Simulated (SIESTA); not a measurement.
## TePb2S under changes of volume

One of the cells (31.041 Å³/atom); the others are scaled copies at fixed shape and fractional positions:

```
Pb Te S
1.0
     2.22198    1.28286    7.25989
    -2.22198    1.28286    7.25989
     0.00000   -2.56572    7.25989
Pb Te S
2 1 1
Direct
  0.25829 0.25829 0.25829
  0.74171 0.74171 0.74171
  0.50000 0.50000 0.50000
  0.00000 0.00000 0.00000
```

The cell comes from a database or a generator and needn't be the stable form of this composition.

```yaml
Program: SIESTA 5.4.2
Functional: LDA
Potentials_or_basis: PseudoDojo 0.4 standard (LDA files)
Basis: DZP (energy shift 0.003 Ry; two zetas on semicore shells)
Grid_cutoff: 500 Ry
Energy_shift: 0.003 Ry
k_mesh: 7 × 7 × 7
Occupations: fermi-dirac, width 0.05 eV
Spin: no spin polarisation
```

```tsv
volume (Å³/atom)	energy over the lowest point (meV/atom)	pressure (GPa)	gap on the mesh (eV)	largest force (eV/Å)
29.179	0.00	-0.5	0.54	0.067
29.800	4.11	-1.6	0.60	0.052
30.420	12.11	-2.5	0.64	0.038
31.041	23.60	-3.4	0.69	0.026
31.662	?	?	?	?
32.283	55.49	-4.8	0.77	0.007
32.904	75.26	-5.4	0.80	0.000
```

Q: What does the run at 31.662 Å³/atom give?

A: Energy over the lowest point 38.17 meV/atom; pressure -4.1 GPa; gap on the mesh 0.73 eV; largest force 0.015 eV/Å.

Worked out: A Birch-Murnaghan fit of order 3 (a polynomial in V^(-2/3)) to the other rows has its minimum at 28.90 Å³/atom, just outside them, with B0 = V·E''(V) = 55 GPa and B' = 4.5 at fixed shape and positions, which overstates the stiffness. It gives 38.17 meV/atom at 31.662 Å³/atom, against the run's 38.17, and -dE/dV = -4.1 GPa, against -4.1. A parabola through the other rows of the gap, of slope 1.99 eV per unit of ln V (its deformation potential) there, gives 0.73 eV, against the run's 0.73.

Energies are extrapolated to zero smearing.

Caveats: spin-orbit coupling is left out, which as a rule narrows the gap of such compounds by several tenths of an eV; an odd mesh through Γ misses points on the zone boundary, where band edges often lie; the basis of atomic orbitals isn't converged, which shifts pressures, moduli and gaps.

Time and hardware: 7 timed runs behind this (LDA single point; inputs of 4 atoms) took 2.1 to 2.5 min of wall time each (median 2.2 min), on one thread of Arm Neoverse V2. Launch command of the longest: `siesta < TePb2S.fdf > TePb2S.out 2>&1`. The hosts were shared with other jobs.
